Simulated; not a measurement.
**The nickel atom (triplet): density functionals in def2-SVPD**

What do functionals of several rungs give for the nickel atom (triplet)?

Method: def2-SVPD, all electrons in the functionals, frozen cores in the correlation of double hybrids and RPA; program: unnamed code, Gaussian basis.

Plan: SPW92, PBE, BLYP, revPBE, r2SCAN, B97M-V, PBE0, B3LYP, r2SCANh, r2SCAN0, BHLYP, CAM-B3LYP, wB97X-V, wB97M-V, HSE06, B2PLYP, PBE-QIDH, RPA-PBE.

### Step 1. The atom

A free atom, in its lowest state of this spin that the program finds.

1 atom, charge 0, spin multiplicity 3.

No dispersion term is added; B97M-V, wB97X-V, wB97M-V hold VV10 nonlocal correlation. B3LYP takes the VWN-RPA correlation. HSE06 is the plane-wave form.

### Step 2. SPW92 (unrestricted)

Input file in.yaml:

```yaml
crystal:
  periodic: [false, false, false]
  atoms:
    - {symbol: Ni, position_ang: [0.000000, 0.000000, 0.000000]}
basis:
  gaussian: {orbitals: def2-SVPD}
magnetization: {spin_polarized: true, initial_magnetization: 2}
hamiltonian: {xc: {name: SPW92}}
```

On the command line:

```console
dft run in.yaml --threads 1 --pin off --events-out ev --progress --plain --max-ram 2393MiB
```

The program printed:

```text
Functional definition: SPW92
  name "SPW92"
  cite "Dirac, Proc. Camb. Phil. Soc. 26, 376 (1930) doi:10.1017/S0305004100016108"
  cite "Slater, Phys. Rev. 81, 385 (1951) doi:10.1103/PhysRev.81.385"
  cite "Perdew & Wang, Phys. Rev. B 45, 13244 (1992) doi:10.1103/PhysRevB.45.13244"
  exchange = slater_x
  correlation = pw_c
365 factors; their error is unknown
mean field evaluation 1: about -40958.4055 eV, gradient 3.7e1 eV
mean field evaluation 2: about -40455.6927 eV, gradient 1.8e2 eV
mean field evaluation 4: about -40961.2402 eV, gradient 1.8e1 eV
mean field evaluation 8: about -40961.2403 eV, gradient 1.8e1 eV
mean field evaluation 16: about -40962.6190 eV, gradient 3.0e-2 eV
mean field evaluation 32: about -40962.6191 eV, gradient 1.6e-4 eV
mean field evaluation 64: about -40962.6088 eV, gradient 1.8e-3 eV
mean field evaluation 96: about -40962.6080 eV, gradient 9.9e-2 eV
mean field evaluation 128: about -40962.6191 eV, gradient 2.3e-6 eV
mean field evaluation 160: about -40962.5904 eV, gradient 2.8e0 eV
mean field evaluation 192: about -40962.6188 eV, gradient 1.3e-1 eV
mean field -40962.61911268 eV, -1505.3484869304 hartree, gradient 1.5e-6 eV, S^2 2.000611; 12 other end points of the search recorded, 0 dependent functions left out
reference -40962.61913865 eV, -1505.3484878850 hartree; 15, 13 occupied and 19, 21 virtual orbitals, 365 factors
Total energy: -40962.61913865 eV, -1505.3484878850 hartree
```

Run time: 6 s. Hardware: 1 thread of AMD EPYC 7R43, shared host.

From the report: ⟨S²⟩ of the determinant 2.001 (pure triplet: 2.00).

### Step 3. PBE (unrestricted)

Changes to in.yaml since step 2:

```diff
@@ -7,2 +7,3 @@
 magnetization: {spin_polarized: true, initial_magnetization: 2}
-hamiltonian: {xc: {name: SPW92}}
+hamiltonian: {xc: {name: PBE}}
+output: {orbitals: {seedname: orbitals}}
```

Launched as before.

The program printed (excerpt; [...] marks lines left out):

```text
Functional definition: PBE
  name "PBE"
  cite "Perdew, Burke & Ernzerhof, Phys. Rev. Lett. 77, 3865 (1996) doi:10.1103/PhysRevLett.77.3865"
  parent pbe
[...]
365 factors; their error is unknown
[...]
mean field -41029.03079137 eV, -1507.7890711070 hartree, gradient 3.9e-6 eV, S^2 2.000927; 30 other end points of the search recorded, 0 dependent functions left out
reference -41029.03081802 eV, -1507.7890720861 hartree; 15, 13 occupied and 19, 21 virtual orbitals, 365 factors
Total energy: -41029.03081802 eV, -1507.7890720861 hartree
```

Wall time 27 s (1 thread of AMD EPYC 7R43, shared host).

From the report: ⟨S²⟩ of the determinant 2.001 (pure triplet: 2.00).

### Step 4. BLYP (unrestricted)

Changes to in.yaml since step 3:

```diff
@@ -7,3 +7,2 @@
 magnetization: {spin_polarized: true, initial_magnetization: 2}
-hamiltonian: {xc: {name: PBE}}
-output: {orbitals: {seedname: orbitals}}
+hamiltonian: {xc: {name: BLYP}}
```

Same command.

The program printed (excerpt; [...] marks lines left out):

```text
Functional definition: BLYP
  name "BLYP"
  cite "Becke, Phys. Rev. A 38, 3098 (1988) doi:10.1103/PhysRevA.38.3098"
  cite "Lee, Yang & Parr, Phys. Rev. B 37, 785 (1988) doi:10.1103/PhysRevB.37.785"
[...]
365 factors; their error is unknown
[...]
mean field -41038.21136626 eV, -1508.1264510112 hartree, gradient 1.4e-6 eV, S^2 2.000886; 26 other end points of the search recorded, 0 dependent functions left out
reference -41038.21156216 eV, -1508.1264582105 hartree; 15, 13 occupied and 19, 21 virtual orbitals, 365 factors
Total energy: -41038.21156216 eV, -1508.1264582105 hartree
```

Wall time 18 s (1 thread of AMD EPYC 7R43, shared host).

From the report: ⟨S²⟩ of the determinant 2.001 (pure triplet: 2.00).

### Step 5. revPBE (unrestricted)

Changes to in.yaml since step 4:

```diff
@@ -7,2 +7,2 @@
 magnetization: {spin_polarized: true, initial_magnetization: 2}
-hamiltonian: {xc: {name: BLYP}}
+hamiltonian: {xc: {name: revPBE}}
```

The command is unchanged.

The program printed (excerpt; [...] marks lines left out):

```text
Functional definition: revPBE
  name "revPBE"
  cite "Zhang & Yang, Phys. Rev. Lett. 80, 890 (1998) doi:10.1103/PhysRevLett.80.890"
  cite "Perdew, Burke & Ernzerhof, Phys. Rev. Lett. 77, 3865 (1996) doi:10.1103/PhysRevLett.77.3865"
[...]
365 factors; their error is unknown
[...]
mean field -41033.05576868 eV, -1507.9369862949 hartree, gradient 8.2e-6 eV, S^2 2.001321; 23 other end points of the search recorded, 0 dependent functions left out
reference -41033.05580135 eV, -1507.9369874956 hartree; 15, 13 occupied and 19, 21 virtual orbitals, 365 factors
Total energy: -41033.05580135 eV, -1507.9369874956 hartree
```

Wall time 23 s (1 thread of AMD EPYC 7R43, shared host).

From the report: ⟨S²⟩ of the determinant 2.001 (pure triplet: 2.00).

### Step 6. r2SCAN (unrestricted)

Changes to in.yaml since step 5:

```diff
@@ -7,2 +7,2 @@
 magnetization: {spin_polarized: true, initial_magnetization: 2}
-hamiltonian: {xc: {name: revPBE}}
+hamiltonian: {xc: {name: r2SCAN}}
```

Same command.

The program printed (excerpt; [...] marks lines left out):

```text
Functional definition: r2SCAN
  name "r2SCAN"
  cite "Furness, Kaplan, Ning, Perdew & Sun, J. Phys. Chem. Lett. 11, 8208 (2020) doi:10.1021/acs.jpclett.0c02405"
  cite "Furness, Kaplan, Ning, Perdew & Sun, J. Phys. Chem. Lett. 11, 9248 (2020) doi:10.1021/acs.jpclett.0c03077"
  parent r2scan
[...]
365 factors; their error is unknown
[...]
mean field -41035.43229202 eV, -1508.0243219168 hartree, gradient 7.5e-6 eV, S^2 2.002643; 7 other end points of the search recorded, 0 dependent functions left out
reference -41035.43231404 eV, -1508.0243227260 hartree; 15, 13 occupied and 19, 21 virtual orbitals, 365 factors
Total energy: -41035.43231404 eV, -1508.0243227260 hartree
```

It took 15 s on 1 thread of AMD EPYC 7R43, shared host.

From the report: ⟨S²⟩ of the determinant 2.003 (pure triplet: 2.00).

### Step 7. B97M-V (unrestricted)

Changes to in.yaml since step 6:

```diff
@@ -7,2 +7,2 @@
 magnetization: {spin_polarized: true, initial_magnetization: 2}
-hamiltonian: {xc: {name: r2SCAN}}
+hamiltonian: {xc: {name: B97M-V}}
```

The command is unchanged.

The program printed (excerpt; [...] marks lines left out):

```text
Functional definition: B97M-V
  name "B97M-V"
  cite "Mardirossian & Head-Gordon, J. Chem. Phys. 142, 074111 (2015) doi:10.1063/1.4907719"
  cite "Becke, J. Chem. Phys. 107, 8554 (1997) doi:10.1063/1.475007"
  cite "Vydrov & Van Voorhis, J. Chem. Phys. 133, 244103 (2010) doi:10.1063/1.3521275"
  # Of w^i u^j: cxij and so on, Table III.
[...]
  gx(w, u) = cx00 + cx01*u + cx02*u^2 + (cx10 + cx11*u)*w
  gss(w, u) = css00 + css02*u^2 + css10*w + (css32*w^3 + css42*w^4)*u^2
  gos(w, u) = cos00 + cos01*u + cos03*u^3 + cos10*w + cos32*w^3*u^2
[...]
      + integral(e_c_pw_mod_opposite_spin*gos(b97_w_opposite, b97_u_opposite)) + vv10(b, c)
365 factors; their error is unknown
[...]
mean field -41027.48576311 eV, -1507.7322923657 hartree, gradient 3.4e-6 eV, S^2 2.002566; 6 other end points of the search recorded, 0 dependent functions left out
reference -41027.48580413 eV, -1507.7322938731 hartree; 15, 13 occupied and 19, 21 virtual orbitals, 365 factors
Total energy: -41027.48580413 eV, -1507.7322938731 hartree
```

Run time: 21 s. Hardware: 1 thread of AMD EPYC 7R43, shared host.

From the report: ⟨S²⟩ of the determinant 2.003 (pure triplet: 2.00).

### Step 8. PBE0 (unrestricted)

Changes to in.yaml since step 7:

```diff
@@ -7,2 +7,3 @@
 magnetization: {spin_polarized: true, initial_magnetization: 2}
-hamiltonian: {xc: {name: B97M-V}}
+hamiltonian: {xc: {name: PBE0}}
+output: {orbitals: {seedname: orbitals}}
```

Same command.

The program printed (excerpt; [...] marks lines left out):

```text
Functional definition: PBE0
  name "PBE0"
  cite "Adamo & Barone, J. Chem. Phys. 110, 6158 (1999) doi:10.1063/1.478522"
  cite "Perdew, Burke & Ernzerhof, Phys. Rev. Lett. 77, 3865 (1996) doi:10.1103/PhysRevLett.77.3865"
  parent pbe
[...]
257 factors; integrals over basis functions are off by at most 8.4e-5 eV
[...]
mean field -41029.55228400 eV, -1507.8082356077 hartree, gradient 5.6e-6 eV, S^2 2.002031; 3 other end points of the search recorded, 0 dependent functions left out
reference -41029.55230539 eV, -1507.8082363937 hartree; 15, 13 occupied and 19, 21 virtual orbitals, 257 factors
Total energy: -41029.55230539 eV, -1507.8082363937 hartree
```

It took 2.6 s on 1 thread of AMD EPYC 7R43, shared host.

From the report: ⟨S²⟩ of the determinant 2.002 (pure triplet: 2.00).

### Step 9. B3LYP (unrestricted)

Changes to in.yaml since step 8:

```diff
@@ -7,3 +7,2 @@
 magnetization: {spin_polarized: true, initial_magnetization: 2}
-hamiltonian: {xc: {name: PBE0}}
-output: {orbitals: {seedname: orbitals}}
+hamiltonian: {xc: {name: B3LYP}}
```

The command is unchanged.

The program printed (excerpt; [...] marks lines left out):

```text
Functional definition: B3LYP
  name "B3LYP"
  cite "Stephens, Devlin, Chabalowski & Frisch, J. Phys. Chem. 98, 11623 (1994) doi:10.1021/j100096a001"
  cite "Becke, Phys. Rev. A 38, 3098 (1988) doi:10.1103/PhysRevA.38.3098"
  cite "Lee, Yang & Parr, Phys. Rev. B 37, 785 (1988) doi:10.1103/PhysRevB.37.785"
  cite "Vosko, Wilk & Nusair, Can. J. Phys. 58, 1200 (1980) doi:10.1139/p80-159"
[...]
257 factors; integrals over basis functions are off by at most 8.4e-5 eV
[...]
mean field -41037.32482570 eV, -1508.0938712468 hartree, gradient 1.0e-6 eV, S^2 2.001610; 5 other end points of the search recorded, 0 dependent functions left out
reference -41037.32497744 eV, -1508.0938768229 hartree; 15, 13 occupied and 19, 21 virtual orbitals, 257 factors
Total energy: -41037.32497744 eV, -1508.0938768229 hartree
```

Run time: 4.2 s. Hardware: 1 thread of AMD EPYC 7R43, shared host.

From the report: ⟨S²⟩ of the determinant 2.002 (pure triplet: 2.00).

### Step 10. r2SCANh (unrestricted)

Changes to in.yaml since step 9:

```diff
@@ -7,2 +7,2 @@
 magnetization: {spin_polarized: true, initial_magnetization: 2}
-hamiltonian: {xc: {name: B3LYP}}
+hamiltonian: {xc: {name: r2SCANh}}
```

The command is unchanged.

The program printed (excerpt; [...] marks lines left out):

```text
Functional definition: r2SCANh
  name "r2SCANh"
  cite "Bursch, Neugebauer, Ehlert & Grimme, J. Chem. Phys. 156, 134105 (2022) doi:10.1063/5.0086040"
  cite "Furness, Kaplan, Ning, Perdew & Sun, J. Phys. Chem. Lett. 11, 8208 (2020) doi:10.1021/acs.jpclett.0c02405"
  cite "Furness, Kaplan, Ning, Perdew & Sun, J. Phys. Chem. Lett. 11, 9248 (2020) doi:10.1021/acs.jpclett.0c03077"
  parent r2scan
[...]
257 factors; integrals over basis functions are off by at most 8.4e-5 eV
[...]
mean field -41035.14528221 eV, -1508.0137745008 hartree, gradient 2.9e-6 eV, S^2 2.002774; 7 other end points of the search recorded, 0 dependent functions left out
reference -41035.14530208 eV, -1508.0137752309 hartree; 15, 13 occupied and 19, 21 virtual orbitals, 257 factors
Total energy: -41035.14530208 eV, -1508.0137752309 hartree
```

Wall time 7 s (1 thread of AMD EPYC 7R43, shared host).

From the report: ⟨S²⟩ of the determinant 2.003 (pure triplet: 2.00).

### Step 11. r2SCAN0 (unrestricted)

Changes to in.yaml since step 10:

```diff
@@ -7,2 +7,2 @@
 magnetization: {spin_polarized: true, initial_magnetization: 2}
-hamiltonian: {xc: {name: r2SCANh}}
+hamiltonian: {xc: {name: r2SCAN0}}
```

Launched as before.

The program printed (excerpt; [...] marks lines left out):

```text
Functional definition: r2SCAN0
  name "r2SCAN0"
  cite "Bursch, Neugebauer, Ehlert & Grimme, J. Chem. Phys. 156, 134105 (2022) doi:10.1063/5.0086040"
  cite "Furness, Kaplan, Ning, Perdew & Sun, J. Phys. Chem. Lett. 11, 8208 (2020) doi:10.1021/acs.jpclett.0c02405"
  cite "Furness, Kaplan, Ning, Perdew & Sun, J. Phys. Chem. Lett. 11, 9248 (2020) doi:10.1021/acs.jpclett.0c03077"
  parent r2scan
[...]
257 factors; integrals over basis functions are off by at most 8.4e-5 eV
[...]
mean field -41034.73505882 eV, -1507.9986990691 hartree, gradient 2.7e-5 eV, S^2 2.002787; 4 other end points of the search recorded, 0 dependent functions left out
reference -41034.73507556 eV, -1507.9986996846 hartree; 15, 13 occupied and 19, 21 virtual orbitals, 257 factors
Total energy: -41034.73507556 eV, -1507.9986996846 hartree
```

It took 3.3 s on 1 thread of AMD EPYC 7R43, shared host.

From the report: ⟨S²⟩ of the determinant 2.003 (pure triplet: 2.00).

(Continued in part 2 of 2.)
